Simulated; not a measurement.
# Rh: rattled cells, part 2 of 2

Aim: for Rh, compute energies and forces of randomly disturbed cells.

DFT PBEsol, scalar-relativistic, plane waves, PAW.

## 4. rms move = 0.324 Å

Contents of input.yaml:

```yaml
crystal:
  lattice:
    - [-0.0105847426, 3.7824661497, -3.7740549508]
    - [3.7626982467, 3.7659061709, -0.0059752363]
    - [3.7573945954, 0.0112788876, -3.7521913206]
  atoms:
    - { symbol: Rh, position: [0.4898103341, 0.0325006686, 0.5060452079] }
    - { symbol: Rh, position: [0.454625585, 0.5245673255, 0.5068971284] }
    - { symbol: Rh, position: [0.0655741995, 0.0462098697, 0.3918455738] }
    - { symbol: Rh, position: [-0.0356944393, 0.5313169095, 0.5549402063] }
    - { symbol: Rh, position: [0.4937549518, 0.0408823882, 0.0071059617] }
    - { symbol: Rh, position: [0.5638987291, 0.4026908093, 0.0067521785] }
    - { symbol: Rh, position: [-0.027575091, -0.0193234451, 0.0224124852] }
    - { symbol: Rh, position: [-0.0043942691, 0.4411554743, 0.0040012581] }
basis:
  ecutwfc: 420
kpoints:
  mp_grid: { grid: [12, 12, 12] }
hamiltonian:
  xc: pbesol
scf:
  occupations: { method: gaussian, width: 0.15 }
output:
  forces: true
  stress: true
  eigenvalues: true
```

On the command line:

```console
> dft run input.yaml --threads 2 --pin off --max-ram 5120MiB --backend cpu --events-out ev --progress --plain --runs-dir out
```

The log of the run, cut to the lines that bear on the results:

```text
Warning: RAYON_NUM_THREADS=2 ignored (pool sized by the plan → 2); use --threads N
[...]
Pseudopotentials: kind: paw
Pseudopotential: Rh, paw, valence charge 17, recommended cutoff 420 eV (normal), Rh.paw
Functional definition: PBEsol
[...]
Crystal: 8 atoms, lattice volume = 106.710 Å³
Basis set: ecut = 420 eV, 2085 PW (Γ), exchange–correlation on 72×72×72 points (8 copies of the dense FFT grid, shifted against one another)
Bands: 82, of which v1, the nominal top of the filled ones, is band 68 counted from 1 (67 counted from 0)
Symmetry: 1 space group operations
Space group: P1 (ITA 1), of the structure as read, at distance tolerance 4.7e-5 Å
k-points: 868 of 1728 (time reversal used)
[...]
SCF iter   1: F=—  HF=-50701.975542 eV  |F-HF|=—  |Δ(HF+E_count)|=         —  Δρ=2.07e-2  dr2=3.03e-1  ethr=1.77e-3  ⟨swp⟩=5.0  Hψ=252278  notcnv=0  defer=565
[...]
SCF iter   7: F=-50701.914889 eV  HF=-50701.914889 eV  |F-HF|=3.61e-8  |Δ(HF+E_count)|=   4.03e-8  Δρ=7.54e-6  dr2=6.01e-8  ethr=7.35e-11  ⟨swp⟩=8.9  Hψ=258476  notcnv=0
[...]
SCF converged after 7 iterations
Free energy (F): -50701.914889 eV
[...]
E sigma→0 (E₀):  -50701.851020 eV
Entropy (-TS):   -0.127736 eV (-15.967 meV/atom)
Fermi energy:    23.360793 eV
[...]
--- Forces (eV/Å), atoms counted from 1 ---
  atom   1  Rh     0.34659140    -2.50078598    -2.38864718
  atom   2  Rh    -0.71069852     2.33196477    -1.48672267
  atom   3  Rh     6.69617777    -9.50157934    -5.76252434
  atom   4  Rh    -4.37831711     1.43657379     3.74303223
  atom   5  Rh   -10.06412728    -1.89210548     0.15631890
  atom   6  Rh     9.38749068     3.76254939     6.17630706
  atom   7  Rh    -6.48342588    -0.09452034    -3.28232800
  atom   8  Rh     5.20631385     6.45791944     2.84463616
[...]
--- Stress (GPa, compression-positive) ---
       38.526555      -2.280176       0.482885
       -2.280176      54.304582       6.960550
        0.482886       6.960548      51.358698
  P = ⅓ Tr σ = 48.0633 GPa (480.633 kbar)
--- Band table (eV; the first three rows and the last of 868) ---
[...]
```

Run time: 6.4 min. Hardware: 2 threads of Arm Neoverse V2, shared host; peak memory 4.5 GiB.

## 5. rms move = 0.206 Å

Contents of input.yaml:

```yaml
crystal:
  lattice:
    - [0.0, 3.8031, -3.8031]
    - [3.8031, 3.8031, 0.0]
    - [3.8031, 0.0, -3.8031]
  atoms:
    - { symbol: Rh, position: [0.5117733361, 0.0068908756, 0.5279662432] }
    - { symbol: Rh, position: [0.4765440625, 0.4728571383, 0.4990547127] }
    - { symbol: Rh, position: [-0.0484752887, -0.0242335516, 0.5080600739] }
    - { symbol: Rh, position: [0.0439777034, 0.4905718975, 0.4933415193] }
    - { symbol: Rh, position: [0.490548889, 0.0309129416, 0.0109723486] }
    - { symbol: Rh, position: [0.5373460646, 0.5153518021, -0.0164907879] }
    - { symbol: Rh, position: [0.0011846154, 0.004158106, -0.0135028809] }
    - { symbol: Rh, position: [-0.0128993822, 0.5034907905, -0.0094012289] }
basis:
  ecutwfc: 420
kpoints:
  mp_grid: { grid: [12, 12, 12] }
hamiltonian:
  xc: pbesol
scf:
  occupations: { method: gaussian, width: 0.15 }
output:
  forces: true
  stress: true
  eigenvalues: true
```

On the command line:

```console
> dft run input.yaml --threads 2 --pin off --max-ram 5120MiB --backend cpu --events-out ev --progress --plain --runs-dir out
```

The log of the run, cut to the lines that bear on the results:

```text
Warning: RAYON_NUM_THREADS=2 ignored (pool sized by the plan → 2); use --threads N
[...]
[... 3 set-up lines as earlier in the session ...]
[...]
Crystal: 8 atoms, lattice volume = 110.013 Å³
Basis set: ecut = 420 eV, 2109 PW (Γ), exchange–correlation on 72×72×72 points (8 copies of the dense FFT grid, shifted against one another)
Bands: 82, of which v1, the nominal top of the filled ones, is band 68 counted from 1 (67 counted from 0)
[... 1 set-up line as earlier in the session ...]
Space group: P1 (ITA 1), of the structure as read, at distance tolerance 4.8e-5 Å
k-points: 868 of 1728 (time reversal used)
[...]
SCF iter   1: F=—  HF=-50707.235200 eV  |F-HF|=—  |Δ(HF+E_count)|=         —  Δρ=1.39e-2  dr2=1.58e-1  ethr=1.77e-3  ⟨swp⟩=5.0  Hψ=240975  notcnv=0  defer=540
[...]
SCF iter   7: F=-50707.203689 eV  HF=-50707.203689 eV  |F-HF|=2.84e-8  |Δ(HF+E_count)|=   3.58e-8  Δρ=4.97e-6  dr2=4.21e-8  ethr=7.35e-11  ⟨swp⟩=8.7  Hψ=253395  notcnv=0
[...]
SCF converged after 7 iterations
Free energy (F): -50707.203689 eV
[...]
E sigma→0 (E₀):  -50707.136647 eV
Entropy (-TS):   -0.134085 eV (-16.761 meV/atom)
Fermi energy:    22.361037 eV
[...]
--- Forces (eV/Å), atoms counted from 1 ---
  atom   1  Rh    -2.76199025    -4.05041238     3.37963923
  atom   2  Rh     2.70485799     4.94807524    -2.28108390
  atom   3  Rh     0.76313867     5.19412125    -3.53401343
  atom   4  Rh    -1.16429352    -3.30825813     3.77853094
  atom   5  Rh     0.03744215    -1.15024984    -0.65001965
  atom   6  Rh    -0.23324217    -2.20236374     1.72854651
  atom   7  Rh    -0.32496802    -0.42006183    -0.49543658
  atom   8  Rh     0.97903957     0.98916410    -1.92614035
[...]
--- Stress (GPa, compression-positive) ---
        4.572285       3.059489       2.221138
        3.059489      16.066565     -11.242704
        2.221138     -11.242705      14.292892
  P = ⅓ Tr σ = 11.6439 GPa (116.439 kbar)
--- Band table (eV; the first three rows and the last of 868) ---
[...]
```

It took 6.3 min on 2 threads of Arm Neoverse V2, shared host; peak memory 4.5 GiB.

## 6. Point rms move = 0.288 Å

Contents of input.yaml:

```yaml
crystal:
  lattice:
    - [-0.0886050606, 3.6818579771, -3.7304426022]
    - [3.8367166536, 3.6105231115, 0.0172701951]
    - [3.8844408912, -0.0649944326, -3.7068319742]
  atoms:
    - { symbol: Rh, position: [0.5420974025, -0.0103136656, 0.4698096066] }
    - { symbol: Rh, position: [0.486706366, 0.5082686269, 0.4993625598] }
    - { symbol: Rh, position: [-0.0132942979, 0.0611509185, 0.5453770542] }
    - { symbol: Rh, position: [0.0195271199, 0.5177880896, 0.4627039611] }
    - { symbol: Rh, position: [0.5372653243, -0.045807622, -0.0088295653] }
    - { symbol: Rh, position: [0.466272128, 0.5483918547, 0.0137327683] }
    - { symbol: Rh, position: [-0.0013937577, -0.0624882966, -0.0300035885] }
    - { symbol: Rh, position: [-0.0371802849, 0.4830100945, 0.0478472038] }
basis:
  ecutwfc: 420
kpoints:
  mp_grid: { grid: [12, 12, 12] }
hamiltonian:
  xc: pbesol
scf:
  occupations: { method: gaussian, width: 0.15 }
output:
  forces: true
  stress: true
  eigenvalues: true
```

On the command line:

```console
> dft run input.yaml --threads 2 --pin off --max-ram 5120MiB --backend cpu --events-out ev --progress --plain --runs-dir out
```

The log of the run:

```text
Warning: RAYON_NUM_THREADS=2 ignored (pool sized by the plan → 2); use --threads N
[... 6 set-up lines as earlier in the session ...]
Crystal: 8 atoms, lattice volume = 107.046 Å³
Basis set: ecut = 420 eV, 2089 PW (Γ), exchange–correlation on 72×72×72 points (8 copies of the dense FFT grid, shifted against one another)
Bands: 82, of which v1, the nominal top of the filled ones, is band 68 counted from 1 (67 counted from 0)
[... 2 set-up lines as earlier in the session ...]
k-points: 868 of 1728 (time reversal used)
[... 7 set-up lines as earlier in the session ...]
SCF iter   1: F=—  HF=-50703.527657 eV  |F-HF|=—  |Δ(HF+E_count)|=         —  Δρ=1.78e-2  dr2=1.99e-1  ethr=1.77e-3  ⟨swp⟩=5.0  Hψ=251799  notcnv=0  defer=536
preconditioner: auto → Kerker (q_TF=auto, 2.839 Å⁻¹)  [metal: Δε(μ)=0.000 eV  Ē_g=6.978 eV  σ=0.150 eV  W_gap=0.00  n_scr=46 (ndim 8)  ℏωp=30.5 eV  f_vac=0.000  D(μ)=11.88/eV (n_scr^D=168)]
SCF iter   2: F=—  HF=-50703.489591 eV  |F-HF|=—  |Δ(HF+E_count)|=   3.81e-2  Δρ=8.15e-3  dr2=4.06e-2  ethr=1.46e-4  ⟨swp⟩=1.0  Hψ=82460  notcnv=0  defer=536
SCF iter   3: F=—  HF=-50703.481001 eV  |F-HF|=—  |Δ(HF+E_count)|=   8.59e-3  Δρ=1.42e-3  dr2=1.20e-3  ethr=2.98e-5  ⟨swp⟩=2.0  Hψ=97359  notcnv=0  defer=536
SCF iter   4: F=—  HF=-50703.480995 eV  |F-HF|=—  |Δ(HF+E_count)|=   5.20e-6  Δρ=2.18e-4  dr2=4.96e-5  ethr=8.86e-7  ⟨swp⟩=2.3  Hψ=105773  notcnv=0  defer=536
SCF iter   5: F=—  HF=-50703.480987 eV  |F-HF|=—  |Δ(HF+E_count)|=   8.73e-6  Δρ=8.13e-5  dr2=7.43e-6  ethr=3.65e-8  ⟨swp⟩=2.3  Hψ=121009  notcnv=0  defer=536
SCF iter   6: F=—  HF=-50703.480985 eV  |F-HF|=—  |Δ(HF+E_count)|=   1.34e-6  Δρ=2.24e-5  dr2=4.61e-7  ethr=5.47e-9  ⟨swp⟩=2.0  Hψ=96516  notcnv=0  defer=536
```

It took 5.1 min on 2 threads of Arm Neoverse V2, shared host.

It was stopped at the time limit.

## 7. The scan collected


```
rms move (Å)  ΔE (meV/atom)  largest force (eV/Å)  shortest distance (Å)  pressure (GPa)
       0.000            0.0                  0.00                   2.69            -5.1
       0.206          348.8                  6.33                   2.24            11.6
       0.324         1009.9                 12.97                   2.10            48.1
```

## 8. Outcome

What follows sums up all 2 parts.

```
      quantity                                      value
costliest cell  1009.9 meV/atom at an rms move of 0.324 Å
```

**Reading.** The cost runs from 348.8 to 1009.9 meV/atom. Energy over the square of the rms move lies between 8.2 and 9.6 eV/Å² per atom; a harmonic solid under isotropic random moves would keep it roughly constant, while strain and close contacts change it.
